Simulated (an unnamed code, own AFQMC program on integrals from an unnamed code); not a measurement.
# ZrSi (singlet): quantum Monte Carlo beside coupled cluster at distance Zr1–Si2 = 3.670 Å, def2-SVP, part 2 of 2

unnamed code, Gaussian basis, and an in-house AFQMC program on its integrals; all values are calculated; def2-SVP, frozen cores. Earlier steps stand in the parts before.

## Step 9: UHF

Contents of in.yaml:

```yaml
crystal:
  periodic: [false, false, false]
  atoms:
    - {symbol: Zr, position_ang: [0.000000, 0.000000, 0.000000]}
    - {symbol: Si, position_ang: [0.000000, 0.000000, 3.670000]}
basis:
  gaussian: {orbitals: def2-SVP}
magnetization: {spin_polarized: true, initial_magnetization: 0}
hamiltonian: {xc: hf}
output: {orbitals: {seedname: orbitals}}
```

The run is started by

```bash
> dft run in.yaml --threads 1 --pin off --events-out ev --progress --plain --max-ram 1382MiB
```

The log of the run, cut to the lines that bear on the results:

```text
Functional definition: HF
  name "HF"
  cite "Fock, Z. Phys. 61, 126 (1930) doi:10.1007/BF01340294"
  parent pbe
[...]
496 factors; integrals over basis functions are off by at most 2.2e-4 eV
[...]
mean field -9121.50170701 eV, -335.2090049568 hartree, gradient 2.8e-6 eV, S^2 2.759073; 30 other end points of the search recorded, 0 dependent functions left out
reference -9121.50170701 eV, -335.2090049568 hartree; 13, 13 occupied and 36, 36 virtual orbitals, 496 factors
Total energy: -9121.50170701 eV, -335.2090049568 hartree
```

It took 12 s on 1 thread of Intel Xeon Platinum 8488C (Sapphire Rapids), shared host.

From the report: ⟨S²⟩ of the determinant 2.759 (pure singlet: 0.00). The determinant of HF (⟨S²⟩ 2.76) is far from a pure spin state, so its energy mixes those of several spin states; that is harmless only where they are near-degenerate.

## Step 10: CCSD(T) on UHF

in.yaml: that of step 9 with these lines changed.

```diff
@@ -8,3 +8,2 @@
 magnetization: {spin_polarized: true, initial_magnetization: 0}
-hamiltonian: {xc: hf}
-output: {orbitals: {seedname: orbitals}}
+correlation: {method: ccsd_t, electrons: outside_noble_gas, hamiltonian_folder: ham}
```

The command is unchanged.

The log of the run, cut to the lines that bear on the results:

```text
Functional definition: HF
  name "HF"
  cite "Fock, Z. Phys. 61, 126 (1930) doi:10.1007/BF01340294"
  parent pbe
[...]
496 factors; integrals over basis functions are off by at most 2.2e-4 eV
[...]
mean field -9121.50170701 eV, -335.2090049568 hartree, gradient 2.6e-8 eV, S^2 2.759073; 53 other end points of the search recorded, 0 dependent functions left out
determinant -9121.50170701 eV, -335.2090049568 hartree, with singles and doubles -9124.21770244 eV, -335.3088159479 hartree
determinant -9121.48954751 eV, -335.2085581034 hartree, with singles and doubles -9124.21648816 eV, -335.3087713238 hartree
determinant -9121.45882384 eV, -335.2074290291 hartree, with singles and doubles -9124.22750512 eV, -335.3091761896 hartree
determinant -9121.31864755 eV, -335.2022776455 hartree, with singles and doubles -9124.12203659 eV, -335.3053002927 hartree
[...]
determinant -9120.82848458 eV, -335.1842644886 hartree, with singles and doubles -9123.95247359 eV, -335.2990689674 hartree
determinant -9120.82826131 eV, -335.1842562837 hartree, with singles and doubles -9123.95236567 eV, -335.2990650013 hartree
determinant -9120.82318045 eV, -335.1840695656 hartree, with singles and doubles -9123.93460531 eV, -335.2984123202 hartree
determinant -9120.66181177 eV, -335.1781393759 hartree, with singles and doubles -9123.85975959 eV, -335.2956617906 hartree
9 core orbitals not correlated: weight in the atoms' cores, before any rotation towards them, 0.999 or more for the frozen orbitals, at most 0.000 for the correlated occupied ones
reference -9121.45882384 eV, -335.2074290291 hartree; 4, 4 occupied and 36, 36 virtual orbitals, 496 factors
second order -1.98931705 eV of doubles, -0.00000000 eV of singles
cycle   1  -2.78883889 eV  change    2.7e-6 eV  update   2.9e-6
perturbative correction -0.14660883 eV, -0.0053877751 hartree
Total energy: -9124.39427156 eV, -335.3153047431 hartree
```

Run time: 54 s. Hardware: 1 thread of Intel Xeon Platinum 8488C (Sapphire Rapids), shared host.

From the report: ⟨S²⟩ of the determinant 2.707 (pure singlet: 0.00); correlation -2.9354 eV; T1 0.078; largest double amplitude 0.12. The determinant of CCSD(T) (⟨S²⟩ 2.71) is far from a pure spin state, so its energy mixes those of several spin states; high orders of coupled cluster remove much of that, low ones don't.

This run also writes the integrals to the folder ham.

## Step 11: CCSDT(Q) on UHF

in.yaml: that of step 10 with these lines changed.

```diff
@@ -8,2 +8,2 @@
 magnetization: {spin_polarized: true, initial_magnetization: 0}
-correlation: {method: ccsd_t, electrons: outside_noble_gas, hamiltonian_folder: ham}
+correlation: {method: ccsdt_q, electrons: outside_noble_gas}
```

The command is unchanged.

The log of the run, cut to the lines that bear on the results:

```text
Functional definition: HF
  name "HF"
  cite "Fock, Z. Phys. 61, 126 (1930) doi:10.1007/BF01340294"
  parent pbe
[...]
786 factors; integrals over basis functions are off by at most 1.6e-7 eV
[...]
mean field -9121.50172359 eV, -335.2090055659 hartree, gradient 2.5e-6 eV, S^2 2.759074; 55 other end points of the search recorded, 0 dependent functions left out
determinant -9121.50172359 eV, -335.2090055659 hartree, with singles and doubles -9124.21771861 eV, -335.3088165419 hartree
determinant -9121.48956424 eV, -335.2085587183 hartree, with singles and doubles -9124.21650412 eV, -335.3087719103 hartree
determinant -9121.45884204 eV, -335.2074296983 hartree, with singles and doubles -9124.22752220 eV, -335.3091768174 hartree
determinant -9121.31866553 eV, -335.2022783063 hartree, with singles and doubles -9124.12205321 eV, -335.3053009034 hartree
[...]
determinant -9120.82318479 eV, -335.1840697250 hartree, with singles and doubles -9123.93461561 eV, -335.2984126985 hartree
determinant -9120.66181838 eV, -335.1781396189 hartree, with singles and doubles -9123.85977161 eV, -335.2956622324 hartree
determinant -9120.63168235 eV, -335.1770321402 hartree, with singles and doubles -9123.81697000 eV, -335.2940893023 hartree
9 core orbitals not correlated: weight in the atoms' cores, before any rotation towards them, 0.999 or more for the frozen orbitals, at most 0.000 for the correlated occupied ones
reference -9121.45884204 eV, -335.2074296983 hartree; 4, 4 occupied and 36, 36 virtual orbitals, 786 factors
second order -1.98931398 eV of doubles, -0.00000000 eV of singles
cycle   1  -2.42469809 eV  change   -4.4e-1 eV  update   8.8e-2
[...]
cycle  56  -3.02453052 eV  change    1.8e-7 eV  update   3.9e-7
perturbative correction -0.02482261 eV, -0.0009122142 hartree
Total energy: -9124.50819518 eV, -335.3194913590 hartree
```

Run time: 80 s. Hardware: 1 thread of Intel Xeon Platinum 8488C (Sapphire Rapids), shared host; peak memory 0.29 GiB.

From the report: ⟨S²⟩ of the determinant 2.707 (pure singlet: 0.00); correlation -3.0494 eV; T1 0.104; largest double amplitude 0.17. The determinant of CCSDT(Q) (⟨S²⟩ 2.71) is far from a pure spin state, so its energy mixes those of several spin states; high orders of coupled cluster remove much of that, low ones don't.

## Step 12: Phaseless AFQMC, CISD trial on UHF

It reads the integrals that the CCSD(T) run on this determinant wrote.

The run is started by

```bash
> afqmc ham --method phaseless --trial cisd --walkers 60 --populations 1 --least-time 40 --time-step 0.005 --steps-per-block 50 --equilibration-blocks 40 --max-blocks 300 --target-error 0.00068 --factor-cut 1e-05 --start spin_pure --seed 4898 --release-times 0.24,0.6,1.2,2,3,4.2 --release-step 0.04 --release-every 4 --taylor-order 6
```

The log of the run:

```text
orbitals 40  electrons 4 4  factors 300 of 496
reference energy -335.20742903 Eh
CCSD correlation -0.10248769 Eh in 21 cycles, weight of the determinant in the CISD state 0.7934
energy of the start -335.296795 Eh
 block  time / (1/Eh)  mean weight  energy / Eh
     1     0.250  0.9997  -335.299960
     2     0.500  1.0007  -335.302814
     3     0.750  0.9998  -335.304928
     4     1.000  1.0007  -335.306967
     5     1.250  0.9994  -335.308823
     6     1.500  1.0005  -335.310870
     7     1.750  1.0012  -335.313589
     8     2.000  1.0000  -335.316864
     9     2.250  0.9997  -335.317925
    10     2.500  1.0003  -335.315408
    17     4.250  0.9992  -335.316960
    25     6.250  1.0015  -335.318866
    33     8.250  1.0013  -335.321967
    41    10.250  0.9999  -335.318756
    49    12.250  1.0005  -335.319010
    57    14.250  0.9994  -335.322309
    65    16.250  1.0002  -335.312297
    73    18.250  1.0022  -335.309994
    81    20.250  0.9997  -335.312311
    89    22.250  1.0003  -335.313743
    97    24.250  1.0032  -335.314642
   105    26.250  0.9991  -335.319158
   113    28.250  1.0008  -335.313197
   121    30.250  1.0015  -335.305785
   129    32.250  1.0012  -335.309800
   137    34.250  1.0028  -335.315535
   145    36.250  1.0029  -335.309878
   153    38.250  0.9968  -335.314119
   161    40.250  1.0010  -335.317024
   169    42.250  1.0014  -335.312282
   177    44.250  1.0007  -335.316223
   185    46.250  0.9982  -335.307219
   193    48.250  1.0000  -335.316103
   201    50.250  0.9998  -335.322175
   209    52.250  1.0004  -335.312685
   217    54.250  1.0019  -335.309371
   225    56.250  1.0011  -335.302513
   233    58.250  1.0000  -335.315245
   241    60.250  1.0014  -335.317536
   249    62.250  0.9997  -335.326429
   257    64.250  1.0020  -335.317449
   265    66.250  1.0001  -335.314358
   273    68.250  1.0038  -335.316196
   281    70.250  1.0003  -335.313356
   289    72.250  1.0001  -335.314071
   297    74.250  1.0013  -335.312272
   305    76.250  0.9993  -335.312545
   313    78.250  1.0002  -335.320386
   321    80.250  1.0018  -335.311888
   329    82.250  1.0006  -335.315049
blocks merged  error / Eh  count
     1  0.000292  290
     2  0.000377  145
     4  0.000475  72
     8  0.000603  36
    16  0.000663  18
    32  0.000653  9
released: time / (1/Eh)  energy / Eh  error  mean overlap
  0.24  -335.315927  0.000765  1.0054
  0.60  -335.317064  0.000585  1.0027
  1.20  -335.317541  0.000715  1.0217
  2.00  -335.318652  0.001544  1.0164
  3.00  -335.318749  0.001675  1.0101
  4.20  -335.313885  0.003375  1.0161
energy -335.314578 +/- 0.000663 Eh
```

Energy -9124.3745 ± 0.0180 eV. Caveats: constraint bias not in the error.

## Step 13: AFQMC on the ladder

On the UHF determinant, counted from CCSDT(Q) (a yardstick, not exact):

| level | energy (eV) | from CCSDT(Q) (meV) | statistical error (meV) |
| --- | --- | --- | --- |
| HF | -9121.4588 | +3049.4 |  |
| MP2 | -9123.4481 | +1060.1 |  |
| CCSD | -9124.2477 | +260.5 |  |
| CCSD(T) | -9124.3943 | +113.9 |  |
| CCSDT(Q) | -9124.5082 | 0.0 |  |
| Phaseless AFQMC, CISD trial, step 0.005, 60 walkers | -9124.3745 | +133.7 | 18.0 |

The functionals' totals stand on their own zeros and serve differences with other points: PBE -9144.532 eV; r2SCAN -9148.102 eV; PBE0 -9144.578 eV; B3LYP -9149.219 eV; B2PLYP -9140.376 eV.

## Step 14: Summary of results

What follows sums up all 2 parts.

| quantity | value |
| --- | --- |
| CCSD(T) on UHF from CCSDT(Q) | +113.9 meV |
| Phaseless AFQMC, CISD trial on UHF from CCSDT(Q) | +133.7 ± 18.0 meV |

**Reading.** On UHF the phaseless walk with the CISD trial lies +133.7 meV from CCSDT(Q), 7 times its error bar. Error bars are statistical and leave out the constraint, the time step and what remains of the start. Zr carries a core potential, and spin-orbit coupling is left out.
